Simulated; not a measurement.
**BaCa3: energies, forces and stress near the listed structure**

A set of self-consistent runs on BaCa3 under further strains and shifts, swapped elements, distortions that keep the symmetry, to map its energy surface near the listed cell.

Computed with an electronic-structure code (DFT PBEsol, scalar-relativistic, plane waves, PAW, unless a step's input says otherwise).

## 1. The structure to begin with

It takes space group R-3m (No. 166, trigonal). The conventional cell has a = 4.019 Å, b = 4.019 Å, c = 39.368 Å, α = 90.00°, β = 90.00°, γ = 120.00°. Ba (site symmetry -3m) is surrounded by 6 Ba at 4.02 Å and 6 Ca at 4.16 Å. Ca (site symmetry 3m) is surrounded by 9 Ca at 3.88 to 4.02 Å and 3 Ba at 4.16 Å. Ca (site symmetry -3m) is surrounded by 12 Ca at 3.88 to 4.02 Å.

Structure file:

```xyz
4
Lattice="2.0095 1.1602 13.1227 -2.0095 1.1602 13.1227 0.0000 -2.3204 13.1227" Properties=species:S:1:pos:R:3 pbc="T T T"
Ba    0.0000    0.0000    0.0000
Ca    0.0000    0.0000    9.6745
Ca    0.0000    0.0000   19.6841
Ca    0.0000    0.0000   29.6937
```

The structure comes from the Materials Project (structure only).

## 2. A distortion that keeps the symmetry

The change: strain xx, yy, zz, yz, xz, xy = -4.9, -4.9, -1.9, +0.0, +0.0, +0.0 %; atoms moved by 0.25 Å root mean square, at most 0.35 Å.

Contents of input.yaml:

```yaml
crystal:
  lattice:
    - [1.9105544934, 1.103059151, 12.8699976967]
    - [-1.9105544934, 1.103059151, 12.8699976967]
    - [0.0, -2.2061183021, 12.8699976967]
  atoms:
    - { symbol: Ba, position: [0.0, 0.0, 0.0] }
    - { symbol: Ca, position: [0.254724679, 0.254724679, 0.254724679] }
    - { symbol: Ca, position: [0.5, 0.5, 0.5] }
    - { symbol: Ca, position: [0.745275321, 0.745275321, 0.745275321] }
basis:
  ecutwfc: 420
kpoints:
  mp_grid: { grid: [12, 12, 12] }
hamiltonian:
  xc: pbesol
scf:
  occupations: { method: gaussian, width: 0.1 }
output:
  forces: true
  stress: true
  eigenvalues: true
```

Started as:

```console
$ dft run input.yaml --threads 1 --pin off --max-ram 1331MiB --backend cpu --events-out ev --progress --plain --runs-dir out
```

Standard output, cut to the lines that bear on the results:

```text
Warning: RAYON_NUM_THREADS=1 ignored (pool sized by the plan → 1); use --threads N
[...]
Pseudopotentials: kind: paw
Pseudopotential: Ba, paw, valence charge 10, recommended cutoff 420 eV (normal), Ba.paw
Pseudopotential: Ca, paw, valence charge 10, recommended cutoff 420 eV (normal), Ca.paw
Functional definition: PBEsol
[...]
Crystal: 4 atoms, lattice volume = 162.738 Å³
Basis set: ecut = 420 eV, 3175 PW (Γ), FFT grids on a1−a3, a2−a3, a3, exchange–correlation on 54×54×180 points (8 copies of the dense FFT grid, shifted against one another)
Bands: 24, of which v1, the nominal top of the filled ones, is band 20 counted from 1 (19 counted from 0)
Symmetry: 12 space group operations
Space group: R-3m (ITA 166), of the structure as read, at distance tolerance 5.5e-5 Å
k-points: 189 of 1728
[...]
SCF iter   1: F=—  HF=-11243.480039 eV  |F-HF|=—  |Δ(HF+E_count)|=         —  Δρ=4.36e-3  dr2=7.84e-1  ethr=1.77e-3  ⟨swp⟩=8.0  Hψ=23566  notcnv=0
[...]
SCF iter   7: F=-11243.447893 eV  HF=-11243.447893 eV  |F-HF|=6.37e-9  |Δ(HF+E_count)|=   1.22e-8  Δρ=2.43e-6  dr2=1.36e-8  ethr=2.50e-10  ⟨swp⟩=8.4  Hψ=26487  notcnv=0
[...]
SCF converged after 7 iterations
Free energy (F): -11243.447893 eV
[...]
E sigma→0 (E₀):  -11243.436000 eV
Entropy (-TS):   -0.023786 eV (-5.946 meV/atom)
Fermi energy:    6.309787 eV
[...]
--- Forces (eV/Å), atoms counted from 1 ---
  atom   1  Ba     0.00000000     0.00000000     0.00000000
  atom   2  Ca     0.00000000     0.00000000    -0.65117789
  atom   3  Ca    -0.00000000     0.00000000    -0.00000000
  atom   4  Ca     0.00000000    -0.00000000     0.65117789
[...]
--- Stress (GPa, compression-positive) ---
        1.510198       0.000000       0.000000
        0.000000       1.510198       0.000000
       -0.000000       0.000000       1.267269
  P = ⅓ Tr σ = 1.4292 GPa (14.292 kbar)
--- Band table (eV; the first three rows and the last of 189) ---
  k-point 0: bands = ["-35.6081", "-35.4028", "-35.4028", "-21.8926", "-16.6845", "-16.6036", "-16.6036", "-16.5016", "-16.4989", "-16.4065", "-16.4065", "-16.4065", "-16.4065", "-7.2345", "-6.4364", "-6.4364", "2.4138", "3.4836", "3.7440", "5.2592", "6.5559", "7.3467", "8.0535", "8.4718"]
[...]
```

Wall time 31 s (1 thread of an x86-64 CPU, shared host); peak memory 0.84 GiB.

## 3. A change within a subgroup

Against the listed cell: strain xx, yy, zz, yz, xz, xy = +2.8, +3.8, +1.8, -1.0, +0.0, +0.0 %; atoms moved by 0.25 Å root mean square, at most 0.34 Å.

Contents of input.yaml:

```yaml
crystal:
  lattice:
    - [2.0667764955, 1.0786789422, 13.3486700026]
    - [-2.0667764955, 1.0786789422, 13.3486700026]
    - [0.0, -2.532930752, 13.3818752458]
  atoms:
    - { symbol: Ba, position: [-0.0273454247, 0.0273454247, 0.0] }
    - { symbol: Ca, position: [0.2883543994, 0.1757173662, 0.2728093981] }
    - { symbol: Ca, position: [0.4147083915, 0.5852916085, 0.5] }
    - { symbol: Ca, position: [0.8242826338, 0.7116456006, 0.7271906019] }
basis:
  ecutwfc: 420
kpoints:
  mp_grid: { grid: [10, 10, 10] }
hamiltonian:
  xc: pbesol
scf:
  occupations: { method: gaussian, width: 0.1 }
output:
  forces: true
  stress: true
  eigenvalues: true
```

Started as:

```console
$ dft run input.yaml --threads 1 --pin off --max-ram 1331MiB --backend cpu --events-out ev --progress --plain --runs-dir out
```

Standard output, cut to the lines that bear on the results:

```text
Warning: RAYON_NUM_THREADS=1 ignored (pool sized by the plan → 1); use --threads N
[...]
[... 4 set-up lines as earlier in the session ...]
[...]
Crystal: 4 atoms, lattice volume = 199.427 Å³
Basis set: ecut = 420 eV, 3847 PW (Γ), FFT grids on a1−a2, a1−a3, a1, exchange–correlation on 60×60×192 points (8 copies of the dense FFT grid, shifted against one another)
Bands: 24, of which v1, the nominal top of the filled ones, is band 20 counted from 1 (19 counted from 0)
Symmetry: 2 space group operations
Space group: C2 (ITA 5), of the structure as read, at distance tolerance 5.8e-5 Å
k-points: 282 of 1000 (time reversal used)
[...]
SCF iter   1: F=—  HF=-11243.479693 eV  |F-HF|=—  |Δ(HF+E_count)|=         —  Δρ=2.20e-3  dr2=1.60e-2  ethr=1.77e-3  ⟨swp⟩=8.1  Hψ=35944  notcnv=0
[...]
SCF iter   7: F=-11243.477236 eV  HF=-11243.477236 eV  |F-HF|=2.57e-8  |Δ(HF+E_count)|=   1.69e-9  Δρ=2.11e-6  dr2=3.28e-8  ethr=2.50e-10  ⟨swp⟩=8.8  Hψ=38392  notcnv=0
[...]
SCF converged after 7 iterations
Free energy (F): -11243.477236 eV
[...]
E sigma→0 (E₀):  -11243.462722 eV
Entropy (-TS):   -0.029027 eV (-7.257 meV/atom)
Fermi energy:    4.817320 eV
[...]
--- Forces (eV/Å), atoms counted from 1 ---
  atom   1  Ba     0.09724233    -0.00000000    -0.00000000
  atom   2  Ca    -0.19411252     0.07531044     0.07295883
  atom   3  Ca     0.29098127    -0.00000000     0.00000000
  atom   4  Ca    -0.19411252    -0.07531044    -0.07295883
[...]
--- Stress (GPa, compression-positive) ---
       -1.678964      -0.000000      -0.000000
       -0.000000      -1.774261       0.517043
       -0.000000       0.517043      -0.741072
  P = ⅓ Tr σ = -1.3981 GPa (-13.981 kbar)
--- Band table (eV; the first three rows and the last of 282) ---
[... band rows left out ...]
[...]
```

Wall time 89 s (1 thread of an x86-64 CPU, shared host); peak memory 1.2 GiB.

Sizes of the forces (eV/Å): Ba1 0.10, Ca2 0.22, Ca3 0.29, Ca4 0.22.

## 4. One element swapped, cell strained: Ca → Mg, first probe

What differs from the listed cell: Mg takes all sites of Ca, and lengths are scaled by 0.915 as a first guess of the size; strain xx, yy, zz, yz, xz, xy = +1.8, +1.8, +1.8, +0.0, +0.0, +0.0 %.

Contents of input.yaml:

```yaml
crystal:
  lattice:
    - [1.8718527187, 1.080714671, 12.2235848635]
    - [-1.8718527187, 1.080714671, 12.2235848635]
    - [0.0, -2.161429342, 12.2235848635]
  atoms:
    - { symbol: Ba, position: [0.0, 0.0, 0.0] }
    - { symbol: Mg, position: [0.245744, 0.245744, 0.245744] }
    - { symbol: Mg, position: [0.5, 0.5, 0.5] }
    - { symbol: Mg, position: [0.754256, 0.754256, 0.754256] }
basis:
  ecutwfc: 420
kpoints:
  mp_grid: { grid: [6, 6, 6] }
hamiltonian:
  xc: pbesol
scf:
  occupations: { method: gaussian, width: 0.1 }
output:
  forces: true
  stress: true
  eigenvalues: true
```

Started as:

```console
$ dft run input.yaml --threads 1 --pin off --max-ram 1331MiB --backend cpu --events-out ev --progress --plain --runs-dir out
```

Standard output, cut to the lines that bear on the results:

```text
[...]
SCF converged after 7 iterations
Free energy (F): -11597.598449 eV
[...]
E sigma→0 (E₀):  -11597.583438 eV
Entropy (-TS):   -0.030023 eV (-7.506 meV/atom)
Fermi energy:    4.577959 eV
[...]
--- Forces (eV/Å), atoms counted from 1 ---
  atom   1  Ba     0.00000000     0.00000000     0.00000000
  atom   2  Mg    -0.00000000     0.00000000    -0.19917860
  atom   3  Mg     0.00000000     0.00000000     0.00000000
  atom   4  Mg     0.00000000    -0.00000000     0.19917860
[...]
--- Stress (GPa, compression-positive) ---
       -2.578943      -0.000000      -0.000000
       -0.000000      -2.578943       0.000000
       -0.000000       0.000000      -4.160942
  P = ⅓ Tr σ = -3.1063 GPa (-31.063 kbar)
--- Band table (eV; the first three rows and the last of 32) ---
  k-point 0: bands = ["-71.6637", "-71.5491", "-71.5491", "-38.6034", "-38.6034", "-38.6032", "-38.4929", "-38.4929", "-38.4929", "-38.4929", "-38.4827", "-38.4826", "-23.9009", "-9.1228", "-8.3148", "-8.3148", "-0.4697", "0.6205", "1.4483", "3.6705", "4.3320", "6.3921", "7.0320", "7.0320"]
[...]
```

Run time: 5.3 s. Hardware: 1 thread of an x86-64 CPU, shared host; peak memory 0.5 GiB.

## 5. One element swapped, cell strained: Ca → Mg

input.yaml, as its differences from that of step 4:

```diff
@@ -13,3 +13,3 @@
 kpoints:
-  mp_grid: { grid: [6, 6, 6] }
+  mp_grid: { grid: [15, 15, 15] }
 hamiltonian:
@@ -22 +22,2 @@
   eigenvalues: true
+  populations: true
```

Started as:

```console
$ dft run input.yaml --threads 1 --pin off --max-ram 1331MiB --backend cpu --events-out ev --progress --plain --runs-dir out
```

Standard output:

```text
Warning: RAYON_NUM_THREADS=1 ignored (pool sized by the plan → 1); use --threads N
basis.fft_grid_basis auto: the FFT boxes are laid along the combinations [[1, 0, -1], [0, 1, -1], [0, 0, 1]] of the cell's own vectors, 3.744, 3.744 and 12.413 Å long. The dense box has 27×27×90 points. Along the cell's own vectors, as sized, it would have 90×90×90, 11.11 times as many. Of the 12 symmetry operations that the crystal satisfies within crystal.symmetry.tolerance (time reversal apart; of a slab, those that keep its plane) the dense box along the cell's own vectors carries 12, and the one as laid loses 8 of those. basis.fft_grid_basis: typed keeps the cell's own vectors: state it where this run's energies or levels are differenced outside the engine with another run's, or held beside a run that keeps those vectors.
Engine: dft, x86_64-unknown-linux-gnu
[... 2 set-up lines as earlier in the session ...]
Pseudopotential: Mg, paw, valence charge 10, recommended cutoff 420 eV (normal), Mg.paw
[... 1 set-up line as earlier in the session ...]
  exchange = pbesol_x
  correlation = pbesol_c
Crystal: 4 atoms, lattice volume = 148.365 Å³
Basis set: ecut = 420 eV, 2909 PW (Γ), FFT grids on a1−a3, a2−a3, a3, exchange–correlation on 54×54×180 points (8 copies of the dense FFT grid, shifted against one another)
Bands: 24, of which v1, the nominal top of the filled ones, is band 20 counted from 1 (19 counted from 0)
[... 1 set-up line as earlier in the session ...]
Space group: R-3m (ITA 166), of the structure as read, at distance tolerance 5.3e-5 Å
k-points: 344 of 3375
Non-local potential: Ba, projectors of the file, l = 0: 3, l = 1: 2, l = 2: 2, l = 3: 2
Non-local potential: Mg, projectors of the file, l = 0: 3, l = 1: 2, l = 2: 1
PAW form: soft (Blöchl's): semilocal exchange-correlation on the pseudo side does not see the compensation charge
PAW frozen core: Ba, regenerated for the run's functional, and the local potential with it (the file was generated under x = pbe(κ = 0.804, μ = 0.2195149727645171), c = pbe(β = 0.06672455060314922))
PAW frozen core: Mg, regenerated for the run's functional, and the local potential with it (the file was generated under x = pbe(κ = 0.804, μ = 0.2195149727645171), c = pbe(β = 0.06672455060314922))
PAW one-centre angular grid: Ba, 194 points (default); XC on 64 Gauss nodes
PAW one-centre angular grid: Mg, 110 points (default); XC on 64 Gauss nodes
Initial density: superposition of atomic densities (neutral atoms: chi_scale 0, normalization atom), corrected by the library's trained network
Initial wavefunctions: pseudopotential atomic-orbital guess
Functional: x = pbesol(κ = 0.804, μ = 0.12345679012345678), c = pbesol(β = 0.046)
SCF iter   1: F=—  HF=-11597.694247 eV  |F-HF|=—  |Δ(HF+E_count)|=         —  Δρ=2.67e-3  dr2=2.44e-1  ethr=1.77e-3  ⟨swp⟩=7.0  Hψ=42463  notcnv=0
preconditioner: auto → Kerker (q_TF=auto, 2.193 Å⁻¹)  [metal: Δε(μ)=0.007 eV  Ē_g=3.069 eV  σ=0.100 eV  W_gap=0.04  n_scr=32 (ndim 8)  ℏωp=8.6 eV  f_vac=0.000  D(μ)=3.34/eV (n_scr^D=18)]
SCF iter   2: F=—  HF=-11597.684672 eV  |F-HF|=—  |Δ(HF+E_count)|=   9.58e-3  Δρ=1.30e-3  dr2=5.93e-2  ethr=6.10e-4  ⟨swp⟩=1.1  Hψ=11031  notcnv=0
SCF iter   3: F=—  HF=-11597.681011 eV  |F-HF|=—  |Δ(HF+E_count)|=   3.66e-3  Δρ=3.96e-4  dr2=2.66e-3  ethr=1.48e-4  ⟨swp⟩=1.3  Hψ=8380  notcnv=0
SCF iter   4: F=—  HF=-11597.680644 eV  |F-HF|=—  |Δ(HF+E_count)|=   3.66e-4  Δρ=1.36e-4  dr2=8.87e-5  ethr=6.64e-6  ⟨swp⟩=2.0  Hψ=10216  notcnv=0
SCF iter   5: F=—  HF=-11597.680629 eV  |F-HF|=—  |Δ(HF+E_count)|=   1.51e-5  Δρ=3.98e-5  dr2=1.00e-5  ethr=2.22e-7  ⟨swp⟩=2.3  Hψ=14790  notcnv=0
SCF iter   6: F=—  HF=-11597.680629 eV  |F-HF|=—  |Δ(HF+E_count)|=   5.13e-7  Δρ=1.26e-5  dr2=1.38e-6  ethr=2.50e-8  ⟨swp⟩=1.6  Hψ=8542  notcnv=0
SCF iter   7: F=—  HF=-11597.680629 eV  |F-HF|=—  |Δ(HF+E_count)|=   1.11e-7  Δρ=3.27e-6  dr2=1.14e-7  ethr=3.45e-9  ⟨swp⟩=1.1  Hψ=8304  notcnv=0
SCF iter   8: F=-11597.680629 eV  HF=-11597.680629 eV  |F-HF|=1.58e-9  |Δ(HF+E_count)|=   1.04e-8  Δρ=8.71e-7  dr2=1.58e-9  ethr=2.50e-10  ⟨swp⟩=5.2  Hψ=36389  notcnv=0
SCF 1 converged in 8 iterations: F = -11597.680629 eV  dr2 = 1.58e-9
SCF converged after 8 iterations
Free energy (F): -11597.680629 eV
Harris-Foulkes:  -11597.680629 eV  (|F-HF|=1.58e-9)
Internal energy: -11597.663753 eV  (E = F + TS)
E sigma→0 (E₀):  -11597.672191 eV
Entropy (-TS):   -0.016875 eV (-4.219 meV/atom)
Fermi energy:    4.577350 eV
--- Per-component energies (eV) ---
  E_band       = -1202.228632
  E_kinetic    = 387.770141
  E_local      = -5659.848337  (includes V_loc(G=0)·N_el)
  E_nonlocal   = 349.157273
  E_hartree    = 2041.400607
  E_xc         = -246.575611
  E_vxc        = -238.970268  (∫ρ·V_xc dr)
  E_paw        = -5987.033080  (= ΣΔE_a)
  E_vpaw       = -123.139313  (= ΣTr[D̂ρ^β])
  E_aug_tail   = -0.000009  (compensation charges beyond the density's cutoff)
  E_ewald      = -2482.862756
  E_core_change = 0.328020  (= ΣΔE_core)
  E_smearing   = -0.016875  (= −TS)
  E_closure    = 0.000000  (closes the sum)
  Σ components = -11597.680629   (vs F -11597.680629, Δ=0.00e0)
--- Forces (eV/Å), atoms counted from 1 ---
  atom   1  Ba     0.00000000     0.00000000     0.00000000
  atom   2  Mg     0.00000000     0.00000000    -0.22065641
  atom   3  Mg     0.00000000     0.00000000     0.00000000
  atom   4  Mg     0.00000000    -0.00000000     0.22065641
  max |Σ_I F_I| component: 2.78e-17 eV/Å
--- Stress (GPa, compression-positive) ---
       -2.705611      -0.000000      -0.000000
       -0.000000      -2.705611       0.000000
       -0.000000       0.000000      -4.130284
  P = ⅓ Tr σ = -3.1805 GPa (-31.805 kbar)
--- Band table (eV; the first three rows and the last of 344) ---
  k-point 0: bands = ["-71.6520", "-71.5494", "-71.5494", "-38.5918", "-38.5917", "-38.5917", "-38.4928", "-38.4928", "-38.4928", "-38.4928", "-38.4839", "-38.4839", "-23.9056", "-9.1316", "-8.3178", "-8.3178", "-0.4661", "0.6213", "1.4466", "3.6687", "4.3306", "6.3912", "7.0297", "7.0297"]
  k-point 1: bands = ["-71.6520", "-71.5494", "-71.5494", "-38.5919", "-38.5918", "-38.5918", "-38.4929", "-38.4929", "-38.4928", "-38.4928", "-38.4839", "-38.4838", "-23.8963", "-9.1187", "-8.3991", "-8.3347", "-0.4006", "0.6768", "1.5311", "3.7951", "4.3592", "6.4488", "6.7850", "7.1399"]
  k-point 2: bands = ["-71.6520", "-71.5494", "-71.5494", "-38.5922", "-38.5919", "-38.5918", "-38.4933", "-38.4933", "-38.4929", "-38.4929", "-38.4838", "-38.4838", "-23.8699", "-9.0818", "-8.6210", "-8.3821", "-0.2054", "0.8438", "1.7692", "4.1256", "4.4489", "6.3226", "6.6160", "7.4633"]
  k-point 343: bands = ["-71.6520", "-71.5494", "-71.5494", "-38.5919", "-38.5918", "-38.5918", "-38.4929", "-38.4929", "-38.4928", "-38.4928", "-38.4839", "-38.4838", "-23.8963", "-9.1187", "-8.3991", "-8.3347", "-0.3056", "0.3286", "2.2594", "2.9172", "4.6555", "6.6489", "6.8316", "7.1399"]
--- Löwdin populations: 4 sites ---
  site symbol       q [e]
     0     Ba      9.1107
     1     Mg      9.5703
     2     Mg      9.5778
     3     Mg      9.5703
  spilling = 0.054275 (of n_electrons = 40.000000)
```

Run time: 58 s. Hardware: 1 thread of an x86-64 CPU, shared host.

The SCF converged, but the job hit its time limit in the analysis after it, so its record is incomplete and it isn't used below.

## 6. Summary of results

| step | case | energy (meV/atom) | pressure (GPa) | largest force (eV/Å) | gap on the mesh (eV) |
| --- | --- | --- | --- | --- | --- |
| 2 | a distortion that keeps the symmetry | +0.0 | 1.4 | 0.65 | 0.00 |
| 3 | a change within a subgroup | -6.7* | -1.4 | 0.29 | 0.00 |
| 5 | one element swapped, cell strained: Ca → Mg | timeout |  |  |  |

Energies are counted from step 2, with the smearing taken to zero; a star marks another k mesh, which can shift energies by itself, so starred rows don't rank against the others. A gap of 0.00 means none on the mesh at this level.

**Reading.** Among the distorted cells of the listed formula and level the largest force, 0.65 eV/Å, comes in step 2, shared by 2 atoms. The distorted cells of the listed formula and level show no gap on the mesh.
